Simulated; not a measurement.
**C₇H₈FIn: single points with varied inputs**

Aim: run C₇H₈FIn under a spread of inputs, and see what each costs and gives.

Computed with an electronic-structure code, Gaussian basis. Level: the settings change from run to run.

## Step 1: The geometry

An earlier PBE0-D4 in a triple-zeta def2 set relaxation fixed the geometry. In takes a core potential in def2 sets; no spin-orbit term is included.

SMILES `[CH3][In]([F])[c]1ccccc1`, 17 atoms, charge 0, spin multiplicity 1.

Atoms are counted from 1 here; the program's logs count them from 0.

Bond lengths: C1–In2 2.127 Å, C1–H10 1.091 Å, C1–H11 1.090 Å, C1–H12 1.089 Å, In2–F3 1.981 Å, In2–C4 2.116 Å, C4–C5 1.395 Å, C4–C9 1.396 Å, C5–C6 1.388 Å, C5–H13 1.086 Å, C6–C7 1.387 Å, C6–H14 1.084 Å, C7–C8 1.387 Å, C7–H15 1.084 Å, C8–C9 1.388 Å, C8–H16 1.084 Å, C9–H17 1.085 Å. Angles: In2–C1–H10 110.3°, In2–C1–H11 110.6°, In2–C1–H12 108.2°, H10–C1–H11 108.5°, H10–C1–H12 109.5°, H11–C1–H12 109.7°, C1–In2–F3 110.0°, C1–In2–C4 145.4°, F3–In2–C4 104.6°, In2–C4–C5 123.5°, In2–C4–C9 117.6°, C5–C4–C9 118.8°, C4–C5–C6 120.7°, C4–C5–H13 120.6°, C6–C5–H13 118.8°, C5–C6–C7 119.9°, C5–C6–H14 120.0°, C7–C6–H14 120.1° and more.

## Step 2: r2SCAN50/def2-TZVP

This run has density fitting with def2-universal-jkfit, D3(BJ) dispersion, relativity set to scalar.

in.yaml

```yaml
crystal:
  periodic: [false, false, false]
  atoms:
    - {symbol: C, position_ang: [3.164827, -0.914727, -1.944360]}
    - {symbol: In, position_ang: [1.693150, -0.837215, -0.410779]}
    - {symbol: F, position_ang: [2.230826, -1.997233, 1.103017]}
    - {symbol: C, position_ang: [-0.159625, -0.006013, 0.185196]}
    - {symbol: C, position_ang: [-0.895696, 0.879857, -0.602276]}
    - {symbol: C, position_ang: [-2.104080, 1.391363, -0.150983]}
    - {symbol: C, position_ang: [-2.589826, 1.022329, 1.094944]}
    - {symbol: C, position_ang: [-1.867919, 0.142500, 1.888235]}
    - {symbol: C, position_ang: [-0.659899, -0.369362, 1.436618]}
    - {symbol: H, position_ang: [3.622904, 0.065973, -2.078925]}
    - {symbol: H, position_ang: [2.718230, -1.221537, -2.890656]}
    - {symbol: H, position_ang: [3.927135, -1.634392, -1.648408]}
    - {symbol: H, position_ang: [-0.533258, 1.181731, -1.580265]}
    - {symbol: H, position_ang: [-2.667454, 2.078948, -0.772168]}
    - {symbol: H, position_ang: [-3.533881, 1.421905, 1.448222]}
    - {symbol: H, position_ang: [-2.246872, -0.146380, 2.862352]}
    - {symbol: H, position_ang: [-0.098572, -1.057767, 2.060228]}
basis:
  gaussian: {orbitals: def2-TZVP, fitting: {mean_field: def2-universal-jkfit}}
hamiltonian: {xc: {name: r2SCAN50}, dispersion: d3bj, pseudopotentials: {relativity: scalar}}
output: {forces: true}
```

The run is started by

```
$ dft run in.yaml --threads 2 --pin off --events-out ev --progress --plain --max-ram 22528MiB --backend cuda --devices 0, --max-vram 18GiB
```

The program printed, shortened:

```text
Warning: the engine holds no damping parameters fitted to this dispersion correction and functional, so the run takes those fitted to r2scan50 beside the three-body term, which d3bj leaves out (hamiltonian.dispersion, under Limitations)
Functional definition: r2SCAN50
  name "r2SCAN50"
  cite "Bursch, Neugebauer, Ehlert & Grimme, J. Chem. Phys. 156, 134105 (2022) doi:10.1063/5.0086040"
  cite "Furness, Kaplan, Ning, Perdew & Sun, J. Phys. Chem. Lett. 11, 8208 (2020) doi:10.1021/acs.jpclett.0c02405"
  cite "Furness, Kaplan, Ning, Perdew & Sun, J. Phys. Chem. Lett. 11, 9248 (2020) doi:10.1021/acs.jpclett.0c03077"
  parent r2scan
[...]
964 factors; integrals over basis functions are off by at most 1.6e0 eV
[...]
mean field -15282.18243096 eV, -561.6098457026 hartree, gradient 1.6e-5 eV, S^2 0.000000; 0 other end points of the search recorded, 0 dependent functions left out
[...]
reference -15282.18244240 eV, -561.6098461231 hartree; 40, 40 occupied and 306, 306 virtual orbitals, 964 factors
Total energy: -15282.36048879 eV, -561.6163892072 hartree
Relativity: scalar
Atom 0 at     3.164827    -0.914727    -1.944360 Å, force     0.014051     0.015826    -0.041497 eV/Å
Atom 1 at     1.693150    -0.837215    -0.410779 Å, force     0.093708    -0.212869     0.285249 eV/Å
Atom 2 at     2.230826    -1.997233     1.103017 Å, force    -0.142845     0.288048    -0.365000 eV/Å
Atom 3 at    -0.159625    -0.006013     0.185196 Å, force    -0.167007     0.077797     0.055183 eV/Å
Atom 4 at    -0.895696     0.879857    -0.602276 Å, force    -0.105437    -0.033135     0.180832 eV/Å
Atom 5 at    -2.104080     1.391363    -0.150983 Å, force     0.091175    -0.105521     0.090313 eV/Å
Atom 6 at    -2.589826     1.022329     1.094944 Å, force     0.167382    -0.071571    -0.061318 eV/Å
Atom 7 at    -1.867919     0.142500     1.888235 Å, force     0.052729     0.045479    -0.147913 eV/Å
Atom 8 at    -0.659899    -0.369362     1.436618 Å, force    -0.112569     0.122860    -0.097671 eV/Å
Atom 9 at     3.622904     0.065973    -2.078925 Å, force    -0.123011    -0.286382     0.030774 eV/Å
Atom 10 at     2.718230    -1.221537    -2.890656 Å, force     0.140551     0.087021     0.265082 eV/Å
Atom 11 at     3.927135    -1.634392    -1.648408 Å, force    -0.218724     0.205978    -0.084746 eV/Å
Atom 12 at    -0.533258     1.181731    -1.580265 Å, force    -0.113635    -0.092849     0.304012 eV/Å
Atom 13 at    -2.667454     2.078948    -0.772168 Å, force     0.176206    -0.216601     0.197666 eV/Å
Atom 14 at    -3.533881     1.421905     1.448222 Å, force     0.298378    -0.126260    -0.111472 eV/Å
Atom 15 at    -2.246872    -0.146380     2.862352 Å, force     0.117198     0.092391    -0.308184 eV/Å
Atom 16 at    -0.098572    -1.057767     2.060228 Å, force    -0.168151     0.209787    -0.191307 eV/Å
Dipole moment:    -0.253949     0.467935    -0.566411 e Å
```

It took 6.5 s on 1 × H100 (card shared with other runs) with 2 threads of AMD EPYC 7R13, shared host.

Largest force 0.486 eV/Å, dipole 3.73 D.

## Step 3: CAM-B3LYP/x2c-TZVPPall

Options: a point charge of 1.00 e beside it, D4 dispersion, the search for lower states set to light.

in.yaml, as its differences from that of step 2:

```diff
@@ -21,4 +21,4 @@
 basis:
-  gaussian: {orbitals: def2-TZVP, fitting: {mean_field: def2-universal-jkfit}}
-hamiltonian: {xc: {name: r2SCAN50}, dispersion: d3bj, pseudopotentials: {relativity: scalar}}
-output: {forces: true}
+  gaussian: {orbitals: x2c-TZVPPall, point_charges: [{charge: 1.00, position_ang: [8.143, -0.260, -0.655]}]}
+hamiltonian: {xc: {name: CAM-B3LYP}, dispersion: d4}
+scf: {lower_state_search: light}
```

Same command.

The program printed, shortened:

```text
Functional definition: CAM-B3LYP
  name "CAM-B3LYP"
  cite "Yanai, Tew & Handy, Chem. Phys. Lett. 393, 51 (2004) doi:10.1016/j.cplett.2004.06.011"
  cite "Iikura, Tsuneda, Yanai & Hirao, J. Chem. Phys. 115, 3540 (2001) doi:10.1063/1.1383587"
  cite "Becke, Phys. Rev. A 38, 3098 (1988) doi:10.1103/PhysRevA.38.3098"
  cite "Lee, Yang & Parr, Phys. Rev. B 37, 785 (1988) doi:10.1103/PhysRevB.37.785"
  cite "Vosko, Wilk & Nusair, Can. J. Phys. 58, 1200 (1980) doi:10.1139/p80-159"
[...]
  # Exact exchange under (alpha + beta erf(omega r))/r, Becke's under what is left of 1/r.
[...]
2543 factors; their error is unknown
561 factors; integrals over basis functions are off by at most 9.7e-6 eV
[...]
mean field -170151.84950563 eV, -6252.9651362660 hartree, gradient 6.5e-5 eV, S^2 0.000000; 0 other end points of the search recorded, 0 dependent functions left out
reference -170151.84967652 eV, -6252.9651425462 hartree; 54, 54 occupied and 366, 366 virtual orbitals, 2543 factors
Total energy: -170152.26392346 eV, -6252.9803658403 hartree
Relativity: scalar
```

It took 8 s on 1 × H100 (card shared with other runs) with 2 threads of AMD EPYC 7R13, shared host.

## Step 4: CAM-B3LYP/def2-mTZVPP

Options: multiplicity 3, a grid of angular degree 11, D4 dispersion, high accuracy.

in.yaml, as its differences from that of step 3:

```diff
@@ -21,4 +21,6 @@
 basis:
-  gaussian: {orbitals: x2c-TZVPPall, point_charges: [{charge: 1.00, position_ang: [8.143, -0.260, -0.655]}]}
+  gaussian: {orbitals: def2-mTZVPP, final_grid: {core_spheres: 5, valence_spheres: 4, degree: 11}}
+magnetization: {spin_polarized: true, initial_magnetization: 2}
 hamiltonian: {xc: {name: CAM-B3LYP}, dispersion: d4}
-scf: {lower_state_search: light}
+accuracy: high
+output: {forces: true}
```

The run is started by

```
$ dft run in.yaml --threads 2 --pin off --events-out ev --progress --plain --max-ram 22528MiB --backend cpu
```

The program printed, shortened:

```text
Functional definition: CAM-B3LYP
  name "CAM-B3LYP"
  cite "Yanai, Tew & Handy, Chem. Phys. Lett. 393, 51 (2004) doi:10.1016/j.cplett.2004.06.011"
  cite "Iikura, Tsuneda, Yanai & Hirao, J. Chem. Phys. 115, 3540 (2001) doi:10.1063/1.1383587"
  cite "Becke, Phys. Rev. A 38, 3098 (1988) doi:10.1103/PhysRevA.38.3098"
  cite "Lee, Yang & Parr, Phys. Rev. B 37, 785 (1988) doi:10.1103/PhysRevB.37.785"
  cite "Vosko, Wilk & Nusair, Can. J. Phys. 58, 1200 (1980) doi:10.1139/p80-159"
[...]
  # Exact exchange under (alpha + beta erf(omega r))/r, Becke's under what is left of 1/r.
[...]
5205 factors; integrals over basis functions are off by at most 1.3e-7 eV
838 factors; integrals over basis functions are off by at most 1.9e-9 eV
[...]
mean field -15274.67252530 eV, -561.3338617597 hartree, gradient 3.1e-8 eV, S^2 2.060650; 6 other end points of the search recorded, 0 dependent functions left out
[...]
Atom 7 at    -1.867919     0.142500     1.888235 Å, force     0.418313    -0.244383    -0.029626 eV/Å
Atom 8 at    -0.659899    -0.369362     1.436618 Å, force    -2.332622    -0.784780     4.145744 eV/Å
Atom 9 at     3.622904     0.065973    -2.078925 Å, force     0.001707    -0.052987     0.029700 eV/Å
Atom 10 at     2.718230    -1.221537    -2.890656 Å, force     0.030764    -0.052101     0.013018 eV/Å
Atom 11 at     3.927135    -1.634392    -1.648408 Å, force     0.021165     0.003257    -0.033459 eV/Å
Atom 12 at    -0.533258     1.181731    -1.580265 Å, force    -0.042687    -0.017809     0.084441 eV/Å
Atom 13 at    -2.667454     2.078948    -0.772168 Å, force     0.084383    -0.045257    -0.011020 eV/Å
Atom 14 at    -3.533881     1.421905     1.448222 Å, force     0.085401    -0.050536    -0.004790 eV/Å
Atom 15 at    -2.246872    -0.146380     2.862352 Å, force     0.025436     0.026967    -0.081808 eV/Å
Atom 16 at    -0.098572    -1.057767     2.060228 Å, force    -0.102103     0.041374     0.039463 eV/Å
Dipole moment:    -0.481170     0.564412    -0.481244 e Å
```

Wall time 2.3 min (2 threads of AMD EPYC 7R13, shared host); peak memory 2.8 GiB.

Largest force 4.880 eV/Å, dipole 4.25 D, ⟨S²⟩ 2.061.

## Step 5: r2SCANh/def2-SVP

This run has atoms shaken by 0.15 Å.

in.yaml

```yaml
crystal:
  periodic: [false, false, false]
  atoms:
    - {symbol: C, position_ang: [3.117167, -0.913351, -1.796600]}
    - {symbol: In, position_ang: [1.619674, -0.764385, -0.470906]}
    - {symbol: F, position_ang: [2.148031, -2.001729, 1.061103]}
    - {symbol: C, position_ang: [-0.032180, 0.012538, -0.104457]}
    - {symbol: C, position_ang: [-0.801788, 0.964238, -0.556765]}
    - {symbol: C, position_ang: [-2.311301, 1.601182, -0.281213]}
    - {symbol: C, position_ang: [-2.723152, 0.873641, 1.141764]}
    - {symbol: C, position_ang: [-2.127734, 0.037018, 1.981369]}
    - {symbol: C, position_ang: [-0.728780, -0.197012, 1.304182]}
    - {symbol: H, position_ang: [3.449258, -0.056604, -2.061048]}
    - {symbol: H, position_ang: [2.876422, -1.431723, -2.857816]}
    - {symbol: H, position_ang: [3.815590, -1.473485, -1.303931]}
    - {symbol: H, position_ang: [-0.488713, 1.176516, -1.579846]}
    - {symbol: H, position_ang: [-2.589430, 2.246729, -0.848486]}
    - {symbol: H, position_ang: [-3.522202, 1.600652, 1.291208]}
    - {symbol: H, position_ang: [-2.229329, -0.139460, 2.973874]}
    - {symbol: H, position_ang: [-0.107252, -1.136359, 2.042170]}
basis:
  gaussian: {orbitals: def2-SVP}
hamiltonian: {xc: {name: r2SCANh}}
output: {forces: true}
```

Same command.

The program printed, shortened:

```text
Functional definition: r2SCANh
  name "r2SCANh"
  cite "Bursch, Neugebauer, Ehlert & Grimme, J. Chem. Phys. 156, 134105 (2022) doi:10.1063/5.0086040"
  cite "Furness, Kaplan, Ning, Perdew & Sun, J. Phys. Chem. Lett. 11, 8208 (2020) doi:10.1021/acs.jpclett.0c02405"
  cite "Furness, Kaplan, Ning, Perdew & Sun, J. Phys. Chem. Lett. 11, 9248 (2020) doi:10.1021/acs.jpclett.0c03077"
  parent r2scan
[...]
1902 factors; integrals over basis functions are off by at most 1.3e-3 eV
[...]
mean field -15258.87858058 eV, -560.7534449970 hartree, gradient 4.2e-5 eV, S^2 0.000000; 0 other end points of the search recorded, 0 dependent functions left out
[...]
reference -15258.87859622 eV, -560.7534455717 hartree; 40, 40 occupied and 138, 138 virtual orbitals, 1902 factors
Total energy: -15258.87859622 eV, -560.7534455717 hartree
[...]
Atom 7 at    -2.127734     0.037018     1.981369 Å, force     7.551357     0.244770    -6.673328 eV/Å
Atom 8 at    -0.728780    -0.197012     1.304182 Å, force     1.535015    -6.284499     3.353926 eV/Å
Atom 9 at     3.449258    -0.056604    -2.061048 Å, force     2.767380     6.642209    -1.760976 eV/Å
Atom 10 at     2.876422    -1.431723    -2.857816 Å, force     0.251327     0.846759     2.537965 eV/Å
Atom 11 at     3.815590    -1.473485    -1.303931 Å, force     2.422504    -1.718910     1.218861 eV/Å
Atom 12 at    -0.488713     1.176516    -1.579846 Å, force    -0.065931     1.294773    -0.652215 eV/Å
Atom 13 at    -2.589430     2.246729    -0.848486 Å, force    -4.445200     8.457665    -6.921220 eV/Å
Atom 14 at    -3.522202     1.600652     1.291208 Å, force    -1.256888    -1.012595     1.479834 eV/Å
Atom 15 at    -2.229329    -0.139460     2.973874 Å, force    -0.779508    -0.864469     3.156912 eV/Å
Atom 16 at    -0.107252    -1.136359     2.042170 Å, force    -1.490313     3.052604    -2.198604 eV/Å
Dipole moment:    -0.161098     0.499570    -0.477985 e Å
```

Run time: 17 s. Hardware: 2 threads of AMD EPYC 7R13, shared host.

Largest force 22.744 eV/Å, dipole 3.41 D.

## Step 6: wB97/def2-TZVP

Set apart from the defaults: unrestricted orbitals, atoms shaken by 0.03 Å, relativity set to none.

in.yaml

```yaml
crystal:
  periodic: [false, false, false]
  atoms:
    - {symbol: C, position_ang: [3.248126, -0.888112, -1.969936]}
    - {symbol: In, position_ang: [1.685387, -0.842690, -0.400458]}
    - {symbol: F, position_ang: [2.291018, -1.952491, 1.115528]}
    - {symbol: C, position_ang: [-0.200894, -0.022556, 0.196202]}
    - {symbol: C, position_ang: [-0.879101, 0.890016, -0.627430]}
    - {symbol: C, position_ang: [-2.120313, 1.431079, -0.113750]}
    - {symbol: C, position_ang: [-2.566302, 0.960761, 1.145424]}
    - {symbol: C, position_ang: [-1.895189, 0.160430, 1.939104]}
    - {symbol: C, position_ang: [-0.659040, -0.384978, 1.423994]}
    - {symbol: H, position_ang: [3.626715, 0.031284, -2.094351]}
    - {symbol: H, position_ang: [2.722333, -1.198373, -2.828609]}
    - {symbol: H, position_ang: [3.919543, -1.678761, -1.645736]}
    - {symbol: H, position_ang: [-0.530831, 1.100206, -1.609883]}
    - {symbol: H, position_ang: [-2.727016, 2.064398, -0.705018]}
    - {symbol: H, position_ang: [-3.516861, 1.413271, 1.417568]}
    - {symbol: H, position_ang: [-2.244694, -0.190480, 2.814799]}
    - {symbol: H, position_ang: [-0.141451, -1.046166, 2.043746]}
basis:
  gaussian: {orbitals: def2-TZVP}
magnetization: {spin_polarized: true, initial_magnetization: 0}
hamiltonian: {xc: {name: wB97}, pseudopotentials: {relativity: none}}
```

The run is started by

```
$ dft run in.yaml --threads 2 --pin off --events-out ev --progress --plain --max-ram 22528MiB --backend cuda --devices 0, --max-vram 18GiB
```

The program printed, shortened:

```text
Functional definition: wB97
  name "wB97"
  cite "Chai & Head-Gordon, J. Chem. Phys. 128, 084106 (2008) doi:10.1063/1.2834918"
  cite "Becke, J. Chem. Phys. 107, 8554 (1997) doi:10.1063/1.475007"
[...]
  # The coefficients of nought are those of the uniform gas.
[...]
      + integral(e_c_pw_opposite_spin*poly(b97_u_opposite, 1, cos1, cos2, cos3, cos4))
2156 factors; their error is unknown
696 factors; integrals over basis functions are off by at most 1.7e-5 eV
[...]
mean field -15282.88926711 eV, -561.6358214521 hartree, gradient 1.9e-5 eV, S^2 0.000000; 0 other end points of the search recorded, 0 dependent functions left out
reference -15282.88925000 eV, -561.6358208229 hartree; 40, 40 occupied and 306, 306 virtual orbitals, 2156 factors
Total energy: -15282.88925000 eV, -561.6358208229 hartree
```

Wall time 15 s (1 × H100 (card shared with other runs) with 2 threads of AMD EPYC 7R13, shared host); peak host memory 1.2 GiB.

⟨S²⟩ 0.000.

## Step 7: revPBE0/def2-mTZVPP

This run has D3(BJ) dispersion, high accuracy.

in.yaml

```yaml
crystal:
  periodic: [false, false, false]
  atoms:
    - {symbol: C, position_ang: [3.164827, -0.914727, -1.944360]}
    - {symbol: In, position_ang: [1.693150, -0.837215, -0.410779]}
    - {symbol: F, position_ang: [2.230826, -1.997233, 1.103017]}
    - {symbol: C, position_ang: [-0.159625, -0.006013, 0.185196]}
    - {symbol: C, position_ang: [-0.895696, 0.879857, -0.602276]}
    - {symbol: C, position_ang: [-2.104080, 1.391363, -0.150983]}
    - {symbol: C, position_ang: [-2.589826, 1.022329, 1.094944]}
    - {symbol: C, position_ang: [-1.867919, 0.142500, 1.888235]}
    - {symbol: C, position_ang: [-0.659899, -0.369362, 1.436618]}
    - {symbol: H, position_ang: [3.622904, 0.065973, -2.078925]}
    - {symbol: H, position_ang: [2.718230, -1.221537, -2.890656]}
    - {symbol: H, position_ang: [3.927135, -1.634392, -1.648408]}
    - {symbol: H, position_ang: [-0.533258, 1.181731, -1.580265]}
    - {symbol: H, position_ang: [-2.667454, 2.078948, -0.772168]}
    - {symbol: H, position_ang: [-3.533881, 1.421905, 1.448222]}
    - {symbol: H, position_ang: [-2.246872, -0.146380, 2.862352]}
    - {symbol: H, position_ang: [-0.098572, -1.057767, 2.060228]}
basis:
  gaussian: {orbitals: def2-mTZVPP}
hamiltonian: {xc: {name: revPBE0}, dispersion: d3bj}
accuracy: high
output: {forces: true}
```

The run is started by

```
$ dft run in.yaml --threads 2 --pin off --events-out ev --progress --plain --max-ram 22528MiB --backend cpu
```

The program printed, shortened:

```text
Functional definition: revPBE0
  name "revPBE0"
  cite "Zhang & Yang, Phys. Rev. Lett. 80, 890 (1998) doi:10.1103/PhysRevLett.80.890"
  cite "Adamo & Barone, J. Chem. Phys. 110, 6158 (1999) doi:10.1063/1.478522"
  cite "Perdew, Burke & Ernzerhof, Phys. Rev. Lett. 77, 3865 (1996) doi:10.1103/PhysRevLett.77.3865"
[...]
5205 factors; integrals over basis functions are off by at most 1.3e-7 eV
[...]
mean field -15280.83570383 eV, -561.5603543931 hartree, gradient 1.6e-8 eV, S^2 0.000000; 0 other end points of the search recorded, 0 dependent functions left out
[...]
reference -15280.83571043 eV, -561.5603546357 hartree; 40, 40 occupied and 193, 193 virtual orbitals, 5205 factors
Total energy: -15281.82231428 eV, -561.5966116585 hartree
Atom 0 at     3.164827    -0.914727    -1.944360 Å, force     0.060953     0.028400    -0.119137 eV/Å
[...]
Atom 7 at    -1.867919     0.142500     1.888235 Å, force    -0.057037    -0.044472     0.145991 eV/Å
Atom 8 at    -0.659899    -0.369362     1.436618 Å, force     0.073393    -0.105215     0.109323 eV/Å
Atom 9 at     3.622904     0.065973    -2.078925 Å, force     0.038396     0.030591    -0.022509 eV/Å
Atom 10 at     2.718230    -1.221537    -2.890656 Å, force     0.006528    -0.015865    -0.053594 eV/Å
Atom 11 at     3.927135    -1.634392    -1.648408 Å, force     0.034367    -0.026172     0.002747 eV/Å
Atom 12 at    -0.533258     1.181731    -1.580265 Å, force     0.008291     0.007364    -0.022551 eV/Å
Atom 13 at    -2.667454     2.078948    -0.772168 Å, force    -0.012411     0.014265    -0.011612 eV/Å
Atom 14 at    -3.533881     1.421905     1.448222 Å, force    -0.018993     0.008129     0.007189 eV/Å
Atom 15 at    -2.246872    -0.146380     2.862352 Å, force    -0.008376    -0.005931     0.019484 eV/Å
Atom 16 at    -0.098572    -1.057767     2.060228 Å, force     0.001478    -0.008099     0.015107 eV/Å
Dipole moment:    -0.248062     0.448725    -0.537292 e Å
```

Run time: 79 s. Hardware: 2 threads of AMD EPYC 7R13, shared host; peak memory 2 GiB.

Largest force 0.416 eV/Å, dipole 3.57 D.

## Step 8: BLYP/def2-TZVPD

Set apart from the defaults: charge +1, multiplicity 2, density fitting with def2-universal-jkfit, D3(BJ) with three-body dispersion.

in.yaml, as its differences from that of step 7:

```diff
@@ -21,5 +21,5 @@
 basis:
-  gaussian: {orbitals: def2-mTZVPP}
-hamiltonian: {xc: {name: revPBE0}, dispersion: d3bj}
-accuracy: high
-output: {forces: true}
+  gaussian: {orbitals: def2-TZVPD, fitting: {mean_field: def2-universal-jkfit}}
+total_charge: 1
+magnetization: {spin_polarized: true, initial_magnetization: 1}
+hamiltonian: {xc: {name: BLYP}, dispersion: d3bjatm}
```

The run is started by

```
$ dft run in.yaml --threads 2 --pin off --events-out ev --progress --plain --max-ram 22528MiB --backend cuda --devices 0, --max-vram 18GiB
```

The program printed, shortened:

```text
Functional definition: BLYP
  name "BLYP"
  cite "Becke, Phys. Rev. A 38, 3098 (1988) doi:10.1103/PhysRevA.38.3098"
  cite "Lee, Yang & Parr, Phys. Rev. B 37, 785 (1988) doi:10.1103/PhysRevB.37.785"
[...]
964 factors; integrals over basis functions are off by at most 1.6e0 eV
[...]
mean field -15271.44262601 eV, -561.2151651501 hartree, gradient 2.7e-6 eV, S^2 0.752907; 8 other end points of the search recorded, 0 dependent functions left out
reference -15271.44312103 eV, -561.2151833418 hartree; 40, 39 occupied and 387, 388 virtual orbitals, 964 factors
Total energy: -15272.44554328 eV, -561.2520216800 hartree
```

Run time: 31 s. Hardware: 1 × H100 (card shared with other runs) with 2 threads of AMD EPYC 7R13, shared host.

⟨S²⟩ 0.753.

(Continued in part 2 of 2.)
